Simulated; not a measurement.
# YF4: from a guess to a relaxed structure, part 4 of 4

Aim: relax a trial structure of YF4 and see where it ends.

DFT PBE, scalar-relativistic, plane waves, PAW. Earlier steps stand in the parts before.

### Step 6. Full relaxation

The end of the coarse run is made exact in the group found at a tolerance of 0.06 Å and reduced to its primitive cell.

File input.yaml:

```yaml
crystal:
  lattice:
    - [3.8310497587, 0.0, 0.0]
    - [-1.9155248794, 3.3177864142, 0.0]
    - [0.0, 0.0, 5.4958312196]
  atoms:
    - { symbol: "Y", position: [0.0, 0.0, 0.0] }
    - { symbol: F, position: [0.3333333333, 0.6666666667, 0.8923319217] }
    - { symbol: F, position: [0.6666666667, 0.3333333333, 0.1076680783] }
    - { symbol: F, position: [0.3333333333, 0.6666666667, 0.3206532964], spin: 0.45 }
    - { symbol: F, position: [0.6666666667, 0.3333333333, 0.6793467036], spin: 0.45 }
basis:
  ecutwfc: 420
kpoints:
  mp_grid: { grid: [12, 12, 8] }
hamiltonian:
  xc: pbe
scf:
  occupations: { method: gaussian, width: 0.1 }
output:
  forces: true
  stress: true
  eigenvalues: true
  populations: true
  write_density: true
  write_potential: true
  elf: true
  volumetric_format: npy
magnetization:
  spin_polarized: true
relax:
  adjacent_minimum: "off"
  f_tol: 0.01
  max_steps: 80
  cell: { stress_tol: 0.05 }
```

Started as:

```bash
$ dft run input.yaml --threads 1 --pin off --max-ram 2560MiB --backend cpu --events-out ev --progress --plain --runs-dir out
```

The program printed:

```text
Warning: RAYON_NUM_THREADS=1 ignored (pool sized by the plan → 1); use --threads N
[... 9 set-up lines as earlier in the session ...]
Crystal: 5 atoms, lattice volume = 69.855 Å³
Basis set: ecut = 420 eV, 1363 PW (Γ), exchange–correlation on 54×54×80 points (8 copies of the dense FFT grid, shifted against one another)
Bands: 25, of which v1, the nominal top of the filled ones, is band 20 counted from 1 (19 counted from 0)
[... 1 set-up line as earlier in the session ...]
Space group: P-3m1 (ITA 164), of the structure as read, at distance tolerance 4.1e-5 Å
Magnetic group: BNS 164.85 (UNI 1315), of the structure as read, at distance tolerance 4.1e-5 Å
k-points: 131 of 1152
[... 5 set-up lines as earlier in the session ...]
Initial density: superposition of atomic densities (chi_scale 0.1, normalization cell, long waves kept (reshape's long-wave potential 0.13 eV rms))
Starting moments: Σ|m| = 0.9 μB on 2 of 5 sites
[... 2 set-up lines as earlier in the session ...]
SCF iter   1: F=—  HF=-7087.446199 eV  |F-HF|=—  |Δ(HF+E_count)|=         —  Δρ=5.66e-2 (↑4.38e-2 ↓5.66e-2)  dr2=8.59e0  dr2_m=1.24e-1  M=1.000 μB ∫|m|=1.097 μB  β_m=0.30  ethr=3.10e-3  ⟨swp⟩=6.3  Hψ=29524  notcnv=0
Mixer restart at iter 1: flushing history
preconditioner: auto → Kerker (q_TF=auto, 2.476 Å⁻¹)  [metal: Δε(μ)=0.001 eV  Ē_g=14.190 eV  σ=0.100 eV  W_gap=0.00  n_scr=22 (ndim 8)  ℏωp=27.0 eV  f_vac=0.095  D(μ)=6.64/eV (n_scr^D=96)]
spin=Collinear: Kerker preconditioning applied to the charge; magnetization (m = ρ↑ − ρ↓) channel mixes plain (no charge-response kernel on spin).
SCF iter   2: F=—  HF=-7085.854981 eV  |F-HF|=—  |Δ(HF+E_count)|=    1.59e0  Δρ=3.23e-2 (↑2.22e-2 ↓3.23e-2)  dr2=3.51e0  dr2_m=8.68e-2  M=1.000 μB ∫|m|=1.074 μB  β_m=0.47  ethr=3.10e-3  ⟨swp⟩=2.0  Hψ=12366  notcnv=0  defer=262
SCF iter   3: F=—  HF=-7085.187827 eV  |F-HF|=—  |Δ(HF+E_count)|=   6.67e-1  Δρ=1.54e-2 (↑1.05e-2 ↓1.54e-2)  dr2=8.74e-1  dr2_m=2.85e-2  M=1.000 μB ∫|m|=1.058 μB  β_m=0.73  ethr=3.10e-3  ⟨swp⟩=3.8  Hψ=15195  notcnv=0  defer=262
SCF iter   4: F=—  HF=-7085.138214 eV  |F-HF|=—  |Δ(HF+E_count)|=   4.96e-2  Δρ=5.38e-3 (↑4.14e-3 ↓5.38e-3)  dr2=1.21e-1  dr2_m=3.70e-3  M=1.000 μB ∫|m|=1.062 μB  β_m=0.86  ethr=2.24e-3  ⟨swp⟩=2.9  Hψ=14435  notcnv=0  defer=262
SCF iter   5: F=—  HF=-7085.124114 eV  |F-HF|=—  |Δ(HF+E_count)|=         —  Δρ=2.36e-3 (↑1.96e-3 ↓2.36e-3)  dr2=3.52e-2  dr2_m=2.53e-4  M=1.000 μB ∫|m|=1.061 μB  β_m=0.86  ethr=3.11e-4  ⟨swp⟩=2.6  Hψ=9561  notcnv=0  defer=262
Mixer restart at iter 5: flushing history
SCF iter   6: F=—  HF=-7085.125707 eV  |F-HF|=—  |Δ(HF+E_count)|=   1.59e-3  Δρ=1.33e-3 (↑1.33e-3 ↓1.25e-3)  dr2=2.06e-2  dr2_m=4.30e-5  M=1.000 μB ∫|m|=1.061 μB  β_m=0.93  ethr=9.04e-5  ⟨swp⟩=1.7  Hψ=8266  notcnv=0  defer=262
SCF iter   7: F=—  HF=-7085.125970 eV  |F-HF|=—  |Δ(HF+E_count)|=   2.63e-4  Δρ=1.60e-3 (↑1.44e-3 ↓1.60e-3)  dr2=8.34e-3  dr2_m=2.55e-5  M=1.000 μB ∫|m|=1.061 μB  β_m=0.63  ethr=5.28e-5  ⟨swp⟩=2.1  Hψ=9567  notcnv=0  defer=262
SCF iter   8: F=—  HF=-7085.126045 eV  |F-HF|=—  |Δ(HF+E_count)|=   7.58e-5  Δρ=4.22e-4 (↑3.01e-4 ↓4.22e-4)  dr2=7.30e-4  dr2_m=1.31e-5  M=1.000 μB ∫|m|=1.061 μB  β_m=0.92  ethr=2.14e-5  ⟨swp⟩=2.3  Hψ=11863  notcnv=0  defer=262
SCF iter   9: F=—  HF=-7085.126231 eV  |F-HF|=—  |Δ(HF+E_count)|=   1.86e-4  Δρ=1.43e-4 (↑4.36e-5 ↓1.43e-4)  dr2=1.45e-5  dr2_m=3.20e-6  M=1.000 μB ∫|m|=1.061 μB  β_m=0.96  ethr=1.87e-6  ⟨swp⟩=2.0  Hψ=10310  notcnv=0  defer=262
SCF iter  10: F=—  HF=-7085.126251 eV  |F-HF|=—  |Δ(HF+E_count)|=   2.04e-5  Δρ=5.42e-5 (↑5.42e-5 ↓4.83e-5)  dr2=3.22e-6  dr2_m=7.79e-8  M=1.000 μB ∫|m|=1.061 μB  β_m=0.89  ethr=3.71e-8  ⟨swp⟩=2.0  Hψ=11063  notcnv=0  defer=262
SCF iter  11: F=—  HF=-7085.126252 eV  |F-HF|=—  |Δ(HF+E_count)|=   6.86e-7  Δρ=1.62e-5 (↑1.34e-5 ↓1.62e-5)  dr2=4.14e-7  dr2_m=1.66e-8  M=1.000 μB ∫|m|=1.061 μB  β_m=0.95  ethr=8.26e-9  ⟨swp⟩=2.0  Hψ=10413  notcnv=0  defer=262
SCF iter  12: F=—  HF=-7085.126253 eV  |F-HF|=—  |Δ(HF+E_count)|=   5.06e-7  Δρ=7.82e-6 (↑3.76e-6 ↓7.82e-6)  dr2=7.52e-8  dr2_m=6.88e-9  M=1.000 μB ∫|m|=1.061 μB  β_m=0.97  ethr=1.06e-9  ⟨swp⟩=2.1  Hψ=9777  notcnv=0  defer=262
iter 13 did not close the SCF: its close was put off until two iterations running show no level that it waits for move by more than its bar (scf_convergence_deferred on its scf_iter line)
SCF iter  13: F=-7085.126253 eV  HF=-7085.126253 eV  |F-HF|=1.02e-8  |Δ(HF+E_count)|=   2.03e-7  Δρ=2.71e-6 (↑1.18e-6 ↓2.71e-6)  dr2=8.96e-9  dr2_m=8.39e-10  M=1.000 μB ∫|m|=1.061 μB  β_m=0.99  ethr=1.93e-10  ⟨swp⟩=12.6  Hψ=47126  notcnv=0
iter 14 did not close the SCF: its close was put off until two iterations running show no level that it waits for move by more than its bar (scf_convergence_deferred on its scf_iter line)
SCF iter  14: F=-7085.126253 eV  HF=-7085.126253 eV  |F-HF|=8.37e-11  |Δ(HF+E_count)|=   1.40e-8  Δρ=1.03e-6 (↑4.16e-7 ↓1.03e-6)  dr2=1.15e-9  dr2_m=9.85e-11  M=1.000 μB ∫|m|=1.061 μB  β_m=0.99  ethr=2.30e-11  ⟨swp⟩=5.2  Hψ=35826  notcnv=0
SCF iter  15: F=-7085.126253 eV  HF=-7085.126253 eV  |F-HF|=5.46e-12  |Δ(HF+E_count)|=  4.33e-10  Δρ=1.64e-7 (↑1.15e-7 ↓1.64e-7)  dr2=5.40e-11  dr2_m=1.83e-12  M=1.000 μB ∫|m|=1.061 μB  ethr=2.96e-12  ⟨swp⟩=4.9  Hψ=33511  notcnv=0
SCF 1 converged in 15 iterations: F = -7085.126253 eV  dr2 = 5.40e-11
relax step   1: F+E_penalty+E_count = -7085.12625274 eV  Δ(F+E_penalty+E_count) = +0.000e0 eV  max|allowed force component| = 1.360e-2 eV/Å  Δτ_max = 0.0000 Å  P = +0.260 GPa  Ω = 69.855 Å³  (15 SCF iters, dr2 threshold 1.00e-7 eV, accepted)
Crystal: 5 atoms, lattice volume = 70.297 Å³
Basis set: ecut = 420 eV, 1399 PW (Γ), exchange–correlation on 54×54×80 points (8 copies of the dense FFT grid, shifted against one another)
Initial density: handed on by an earlier stage of this run
Starting moments: Σ|m| = 0.9 μB on 2 of 5 sites; this step starts from the density that it was given
Initial wavefunctions: those handed on with the density
iter 1 solved again at ethr=1.65e-6 eV; its pass at ethr=3.10e-3 eV (dr2=6.45e-4 eV) is discarded
SCF iter   1: F=—  HF=-7085.124108 eV  |F-HF|=—  |Δ(HF+E_count)|=         —  Δρ=1.92e-3 (↑2.82e-4 ↓1.92e-3)  dr2=5.92e-4  dr2_m=6.56e-4  M=1.000 μB ∫|m|=1.061 μB  β_m=0.65  ethr=1.65e-6  ⟨swp⟩=2.3  Hψ=31912  notcnv=0
preconditioner: auto → none  [metal: Δε(μ)=0.003 eV  Ē_g=15.771 eV  σ=0.100 eV  W_gap=0.02  n_scr=8 (ndim 8)  ℏωp=26.9 eV  f_vac=0.174  D(μ)=4.65/eV (n_scr^D=42)]
SCF iter   2: F=—  HF=-7085.124596 eV  |F-HF|=—  |Δ(HF+E_count)|=   4.88e-4  Δρ=7.69e-4 (↑2.99e-4 ↓7.69e-4)  dr2=1.86e-4  dr2_m=1.09e-4  M=1.000 μB ∫|m|=1.061 μB  β_m=0.53  ethr=1.52e-6  ⟨swp⟩=2.0  Hψ=10733  notcnv=0
SCF iter   3: F=—  HF=-7085.124662 eV  |F-HF|=—  |Δ(HF+E_count)|=   6.64e-5  Δρ=3.88e-4 (↑1.86e-4 ↓3.88e-4)  dr2=6.38e-5  dr2_m=2.73e-5  M=1.000 μB ∫|m|=1.061 μB  β_m=0.51  ethr=4.76e-7  ⟨swp⟩=2.0  Hψ=10388  notcnv=0
SCF iter   4: F=—  HF=-7085.124680 eV  |F-HF|=—  |Δ(HF+E_count)|=   1.80e-5  Δρ=5.49e-5 (↑5.34e-5 ↓5.49e-5)  dr2=1.33e-6  dr2_m=1.35e-6  M=1.000 μB ∫|m|=1.061 μB  β_m=0.56  ethr=1.64e-7  ⟨swp⟩=2.0  Hψ=10320  notcnv=0
SCF iter   5: F=—  HF=-7085.124681 eV  |F-HF|=—  |Δ(HF+E_count)|=   7.27e-7  Δρ=1.64e-5 (↑1.64e-5 ↓1.21e-5)  dr2=1.54e-7  dr2_m=5.45e-8  M=1.000 μB ∫|m|=1.061 μB  β_m=0.55  ethr=3.42e-9  ⟨swp⟩=2.0  Hψ=11156  notcnv=0
iter 6 did not close the SCF: its close was put off for a magnetic moment that had not settled (scf_convergence_deferred on its scf_iter line)
SCF iter   6: F=-7085.124681 eV  HF=-7085.124681 eV  |F-HF|=2.56e-9  |Δ(HF+E_count)|=   1.78e-8  Δρ=7.20e-6 (↑7.20e-6 ↓4.49e-6)  dr2=1.96e-8  dr2_m=8.32e-9  M=1.000 μB ∫|m|=1.061 μB  β_m=0.58  ethr=3.96e-10  ⟨swp⟩=6.0  Hψ=42664  notcnv=0
SCF iter   7: F=-7085.124681 eV  HF=-7085.124681 eV  |F-HF|=1.01e-9  |Δ(HF+E_count)|=   5.94e-9  Δρ=1.76e-6 (↑1.76e-6 ↓1.14e-6)  dr2=4.84e-10  dr2_m=7.60e-10  M=1.000 μB ∫|m|=1.061 μB  ethr=5.03e-11  ⟨swp⟩=5.1  Hψ=38065  notcnv=0
the search or the solves at the SCF's close seem to have found levels that the self-consistency loop had missed (the run counts 2). By its estimate they hold under 1e-12 electrons; where the run keeps them, the occupations were computed again with them
SCF 2 converged in 7 iterations: F = -7085.124681 eV  dr2 = 4.84e-10
relax step   2: F+E_penalty+E_count = -7085.12468091 eV  Δ(F+E_penalty+E_count) = +1.572e-3 eV  max|allowed force component| = 2.422e-3 eV/Å  Δτ_max = 0.0094 Å  P = -0.033 GPa  Ω = 70.297 Å³  energy of the carried Pulay correction = -1.922e-3 eV  (7 SCF iters, dr2 threshold 2.03e-7 eV, accepted)
Initial wavefunctions: pseudopotential atomic-orbital guess (no wavefunctions were taken with the density)
iter 1 solved again at ethr=1.69e-7 eV; its pass at ethr=3.10e-3 eV (dr2=6.58e-5 eV) is discarded
SCF iter   1: F=—  HF=-7085.126653 eV  |F-HF|=—  |Δ(HF+E_count)|=         —  Δρ=4.72e-5 (↑4.71e-5 ↓4.72e-5)  dr2=1.24e-6  dr2_m=9.07e-8  M=1.000 μB ∫|m|=1.061 μB  β_m=0.65  ethr=1.69e-7  ⟨swp⟩=4.0  Hψ=46748  notcnv=0
preconditioner: auto → none  [metal: Δε(μ)=0.003 eV  Ē_g=15.761 eV  σ=0.100 eV  W_gap=0.02  n_scr=8 (ndim 8)  ℏωp=26.9 eV  f_vac=0.174  D(μ)=4.65/eV (n_scr^D=42)]
SCF iter   2: F=—  HF=-7085.126688 eV  |F-HF|=—  |Δ(HF+E_count)|=   3.51e-5  Δρ=2.90e-5 (↑2.75e-5 ↓2.90e-5)  dr2=1.44e-6  dr2_m=1.10e-8  M=1.000 μB ∫|m|=1.061 μB  β_m=0.36  ethr=3.19e-9  ⟨swp⟩=2.0  Hψ=11468  notcnv=0
SCF iter   3: F=—  HF=-7085.126688 eV  |F-HF|=—  |Δ(HF+E_count)|=   7.06e-7  Δρ=1.47e-5 (↑1.38e-5 ↓1.47e-5)  dr2=9.20e-8  dr2_m=1.33e-8  M=1.000 μB ∫|m|=1.061 μB  β_m=0.66  ethr=3.19e-9  ⟨swp⟩=2.0  Hψ=9707  notcnv=0
SCF iter   4: F=—  HF=-7085.126695 eV  |F-HF|=—  |Δ(HF+E_count)|=   7.07e-6  Δρ=1.92e-6 (↑9.07e-7 ↓1.92e-6)  dr2=2.73e-9  dr2_m=4.77e-10  M=1.000 μB ∫|m|=1.061 μB  β_m=0.69  ethr=2.36e-10  ⟨swp⟩=2.0  Hψ=11076  notcnv=0
SCF iter   5: F=—  HF=-7085.126695 eV  |F-HF|=—  |Δ(HF+E_count)|=   1.60e-7  Δρ=1.12e-6 (↑1.12e-6 ↓9.81e-7)  dr2=1.75e-9  dr2_m=3.46e-11  M=1.000 μB ∫|m|=1.061 μB  β_m=0.59  ethr=7.00e-12  ⟨swp⟩=2.0  Hψ=11510  notcnv=0
SCF iter   6: F=—  HF=-7085.126695 eV  |F-HF|=—  |Δ(HF+E_count)|=  2.66e-10  Δρ=3.21e-7 (↑1.87e-7 ↓3.21e-7)  dr2=4.35e-11  dr2_m=2.90e-11  M=1.000 μB ∫|m|=1.061 μB  β_m=0.61  ethr=4.48e-12  ⟨swp⟩=2.0  Hψ=9803  notcnv=0
SCF iter   7: F=-7085.126695 eV  HF=-7085.126695 eV  |F-HF|=3.64e-12  |Δ(HF+E_count)|=  4.64e-11  Δρ=1.58e-7 (↑6.69e-8 ↓1.58e-7)  dr2=5.43e-12  dr2_m=6.74e-12  M=1.000 μB ∫|m|=1.061 μB  ethr=1.00e-12  ⟨swp⟩=4.0  Hψ=27616  notcnv=0
SCF 3 converged in 7 iterations: F = -7085.126695 eV  dr2 = 5.43e-12
relax step   3: F+E_penalty+E_count = -7085.12669460 eV  Δ(F+E_penalty+E_count) = -2.014e-3 eV  max|allowed force component| = 2.382e-3 eV/Å  Δτ_max = 0.0000 Å  P = +0.028 GPa  Ω = 70.297 Å³  stress off target by 3.68e-2 GPa  SCF on the basis re-selected at this cell (its energy is not comparable with the rows above)  (7 SCF iters)
basis re-selected at this cell: Δ(F+E_penalty+E_count) = -2.014e-3 eV, ΔP = +0.061 GPa vs the last step (what re-selecting the basis moved, of the pressure what is left beyond the Pulay correction that the steps carried, after the strain that the cell walked since its last selection, with what the two solves' SCF thresholds leave and, on support functions, any second-order correction that the steps lacked; it is no measure of the basis error at this ecutwfc). This SCF's stress stands 3.68e-2 GPa from its target on what of the cell is left free (relax.cell.stress_tol is 5.00e-2 GPa) and its largest allowed force component is 2.38e-3 eV/Å (relax.f_tol is 1.00e-2 eV/Å): within both
SCF converged after 7 iterations
Magnetization: 1.0000 μB (20.0000 up, 19.0000 down)
Absolute magnetization: 1.0613 μB (∫|ρ↑−ρ↓|, with the PAW one-centre terms)
Spin contamination: 0.0023 ħ² per cell (⟨S²⟩ above its minimum at these occupations)
Per-site moments (μB) at R_I (Å): [(-0.005332418679742751, 0.9454863295792326), (0.09288553437769387, 0.9454863295792326), (0.09288553437769388, 0.9454863295792326), (0.4091781823808231, 0.9706649697419649), (0.4091781823808231, 0.970664969741965)]
Free energy (F): -7085.126695 eV
Harris-Foulkes:  -7085.126695 eV  (|F-HF|=3.64e-12)
Internal energy: -7085.103429 eV  (E = F + TS)
E sigma→0 (E₀):  -7085.115062 eV
Entropy (-TS):   -0.023265 eV (-4.653 meV/atom)
Fermi energy:    2.975541 eV
--- Per-component energies (eV) ---
  E_band       = -301.676964
  E_kinetic    = 1123.498161
  E_local      = -3294.554183  (includes V_loc(G=0)·N_el)
  E_nonlocal   = 343.524280
  E_hartree    = 1223.571189
  E_xc         = -491.080392
  E_vxc        = -606.101946  (∫ρ·V_xc dr)
  E_paw        = -3625.674308  (= ΣΔE_a)
  E_vpaw       = -315.193853  (= ΣTr[D̂ρ^β])
  E_aug_tail   = 0.008184  (compensation charges beyond the density's cutoff)
  E_ewald      = -2364.396360
  E_smearing   = -0.023265  (= −TS)
  E_closure    = 0.000000  (closes the sum)
  Σ components = -7085.126695   (vs F -7085.126695, Δ=0.00e0)
--- Forces (eV/Å), atoms counted from 1 ---
  atom   1  Y      0.00000000     0.00000000     0.00000000
  atom   2  F      0.00000000    -0.00000000    -0.00074034
  atom   3  F      0.00000000     0.00000000     0.00074034
  atom   4  F      0.00000000     0.00000000    -0.00238222
  atom   5  F      0.00000000    -0.00000000     0.00238222
  max |Σ_I F_I| component: 2.31e-18 eV/Å
--- Stress (GPa, compression-positive) ---
        0.023571       0.000000      -0.000000
        0.000000       0.023571       0.000000
       -0.000000       0.000000       0.036820
  P = ⅓ Tr σ = 0.0280 GPa (0.280 kbar)
--- Band table (eV; the first three rows and the last of 262) ---
  k-point 0 ↑: bands = ["-37.6154", "-19.1332", "-18.7455", "-17.4099", "-17.4099", "-17.2521", "-16.9578", "-16.6989", "-1.8544", "-1.8544", "-0.5646", "-0.2939", "0.6581", "0.6581", "1.3955", "1.8531", "1.8531", "2.1184", "2.1184", "2.2523", "8.7421", "9.4116", "9.4116", "11.7462", "12.5856"]
  k-point 1 ↑: bands = ["-37.6154", "-19.1304", "-18.7480", "-17.4098", "-17.4098", "-17.2618", "-16.9420", "-16.7059", "-1.8522", "-1.8522", "-0.5355", "-0.2667", "0.6514", "0.6514", "1.3803", "1.8639", "1.8639", "2.1098", "2.1098", "2.1839", "8.8353", "9.4175", "9.4175", "11.7526", "12.5846"]
  k-point 2 ↑: bands = ["-37.6154", "-19.1235", "-18.7542", "-17.4098", "-17.4098", "-17.2827", "-16.9029", "-16.7265", "-1.8469", "-1.8469", "-0.4557", "-0.2097", "0.6353", "0.6353", "1.3577", "1.8924", "1.8924", "1.9986", "2.0856", "2.0856", "9.0848", "9.4317", "9.4317", "11.7600", "12.5821"]
  k-point 130 ↓: bands = ["-37.5815", "-19.4820", "-19.4820", "-17.5544", "-16.4803", "-16.4803", "-16.2207", "-16.2207", "-1.5396", "-0.6082", "-0.6082", "0.4449", "0.5925", "0.5925", "2.0483", "2.0483", "2.1965", "2.5292", "3.0206", "3.0206", "9.4582", "9.9513", "9.9513", "10.7662", "10.7662"]
--- Relaxed structure (2 steps of the walk, 2 accepted, 1 SCFs on fresh bases) ---
  F+E_penalty+E_count = -7085.12669460 eV   max|allowed force component| = 2.382e-3 eV/Å   (the final SCF, on the basis selected at the relaxed cell)
  cell:  # Å, volume = 70.2967 Å³
    - [3.834955229884238, 2.889695140529218e-11, 3.749712311597699e-19]
    - [-1.9174776149671446, 3.3211686514412935, -7.499424623195362e-19]
    - [5.379148610653373e-19, -9.316958694952989e-19, 5.519299265164333]
  atoms:
    - { symbol: Y, position: [8.85768533729771e-36, -1.1609728318655622e-35, 2.897817305224548e-70] }
    - { symbol: F, position: [0.3333333333333333, 0.6666666666666665, 0.892600865892661] }
    - { symbol: F, position: [0.6666666666666666, 0.33333333333333326, 0.10739913410733895] }
    - { symbol: F, position: [0.3333333333333333, 0.6666666666666665, 0.3189461474805761] }
    - { symbol: F, position: [0.6666666666666666, 0.33333333333333326, 0.6810538525194239] }
--- Löwdin populations: 5 sites ---
  site symbol       q [e]    m [muB]
     0      Y      9.4503    -0.0267
     1      F      7.3720     0.0938
     2      F      7.3720     0.0938
     3      F      7.3567     0.4232
     4      F      7.3567     0.4232
  spilling = 0.002364 (of n_electrons = 39.000000)
```

Wall time 29 s (1 thread of AMD EPYC 9R45 (Zen 5), shared host); peak memory 0.65 GiB.

Step by step:

```csv
step,energy from step 1 (eV/cell),largest force component (eV/Å),pressure (GPa),volume (Å³)
1,0.0000,0.0136,0.26,69.86
2,0.0016,0.0024,-0.03,70.30
3,-0.0004,0.0024,0.03,70.30
```

Step 1 is the start. Step 3 repeats the geometry before it on a plane-wave basis chosen anew for that cell, so its energy need not be comparable with the rows above. The walk judges its steps with a correction for the finite basis (Pulay term) that this column leaves out, so accepted steps can climb here and lower ones be refused.

|  | before | after | change |
| --- | --- | --- | --- |
| a (Å) | 3.831 | 3.835 | +0.1 % |
| b (Å) | 3.831 | 3.835 | +0.1 % |
| c (Å) | 5.496 | 5.519 | +0.4 % |
| volume (Å³/atom) | 13.97 | 14.06 | +0.6 % |
| shortest distance (Å) | 2.290 | 2.292 | +0.1 % |
| space group (0.01 Å) | P-3m1 | P-3m1 | same |

Forces and stress were held to the start's 12 operations: a distortion of lower symmetry was not tested.

Site by site:

```tsv
atom	moment in the atom's sphere (μB)	Löwdin electrons
Y1	-0.01	9.45
F2	0.09	7.37
F3	0.09	7.37
F4	0.41	7.36
F5	0.41	7.36
```

Density in a lattice plane of the grid's cell (edges 3.83 and 5.52 Å, at 0.333 of the third edge), which holds F.

Values in e/Å³, 12 rows by 8 columns:
```
 0.15  0.32  0.27  0.12  0.13  0.23  0.20  0.11
 0.10  0.17  0.15  0.10  0.20  0.50  0.41  0.15
 0.07  0.06  0.06  0.13  0.90  4.85  3.43  0.48
 0.06  0.02  0.03  0.14  1.51 10.64  7.52  0.72
 0.04  0.01  0.02  0.07  0.51  2.41  1.73  0.28
 0.02  0.02  0.02  0.03  0.08  0.17  0.14  0.05
 0.04  0.07  0.06  0.03  0.02  0.03  0.02  0.02
 0.06  0.14  0.12  0.05  0.04  0.06  0.06  0.04
 0.08  0.12  0.11  0.08  0.20  0.57  0.46  0.13
 0.10  0.10  0.09  0.15  1.04  6.42  4.40  0.54
 0.15  0.19  0.17  0.21  1.51 10.03  6.98  0.76
 0.19  0.36  0.29  0.17  0.50  1.75  1.31  0.31
```
Columns run along the first of these edges and rows up along the second, over one cell in 8 and 12 even steps from the bottom left corner. Atoms in the plane (fractional): F at (0.67, 0.11), F at (0.67, 0.68).

ELF in the same plane.

Ten even steps from '0' (0.00) to '9' (0.82):
```
0111100024554310
0111100000000000
0011100012332100
0011000267888631
0000002699989973
1000003799769985
1000014899879985
1000003699999974
0000001367888741
0000000024554310
0112100000110000
1244310000000000
1455420000000000
1355420013443100
0133210147888520
0001001489999851
0000001699889972
0000001699668973
0111101599889962
0122100269999730
```
Columns run along the first of these edges and rows up along the second, over one cell in 16 and 20 even steps from the bottom left corner. Atoms in the plane (fractional): F at (0.67, 0.11), F at (0.67, 0.68).

Both are smooth fields of the valence electrons: close to the nuclei they are not physical.

Spin density (up less down) in a lattice plane of the grid's cell (edges 3.83 and 5.52 Å, at 0.333 of the third edge), which holds F.

Values in e/Å³, 12 rows by 8 columns:
```
0.00 0.00 0.00 0.00 0.00 0.00 0.00 0.00
0.00 0.00 0.00 0.00 0.01 0.06 0.04 0.00
0.00 0.00 0.00 0.00 0.04 0.72 0.35 0.01
0.00 0.00 0.00 0.00 0.02 0.64 0.23 0.01
0.00 0.00 0.00 0.00 0.03 0.36 0.20 0.01
0.00 0.00 0.00 0.00 0.01 0.02 0.02 0.00
0.00 0.00 0.00 0.00 0.00 0.00 0.00 0.00
0.00 0.00 0.00 0.00 0.00 0.00 0.00 0.00
0.00 0.00 0.00 0.00 0.00 0.03 0.02 0.00
0.00 0.00 0.00 0.00 0.01 0.21 0.09 0.00
0.00 0.00 0.00 0.00 0.00 0.19 0.06 0.00
0.00 0.00 0.00 0.00 0.00 0.05 0.03 0.00
```
Columns run along the first of these edges and rows up along the second, over one cell in 8 and 12 even steps from the bottom left corner. Atoms in the plane (fractional): F at (0.67, 0.11), F at (0.67, 0.68).

The highest ELF values outside the cores: 0.84 beside F, off the lines to its neighbours, 0.6 Å from F; 0.83 in the shell around F, 0.6 Å from F.

### Step 7. Results

What follows sums up all 4 parts. Changes of volume or cell count from the first structure of part 1.

| quantity | value |
| --- | --- |
| symmetry at the end (tolerance 0.05 Å) | space group P-3m1 (No. 164) |
| conventional cell | a = 3.835 Å, b = 3.835 Å, c = 5.519 Å, α = 90.00°, β = 90.00°, γ = 120.00° |
| volume | 14.06 Å³/atom |
| energy over the elements (uncorrected; H, N, O, F and Cl as molecules) | -2.81 eV/atom |
| gap on the mesh | none (metal) |
| total moment | 1.00 μB/cell |

What this shows: The space group P-3m1 (No. 164) is kept, and the volume per atom grows by 12.0 % from the first guess. It lies below the elements, which doesn't yet make it stable: competing phases were not computed in this session. No finished test with a distortion of lower symmetry is shown, so the end may be a saddle point. An odd count of electrons in a cell without spin polarisation forces a partly filled band, so those cells are metals by count; spin or a larger cell could change that. Other magnetic orders were not searched.
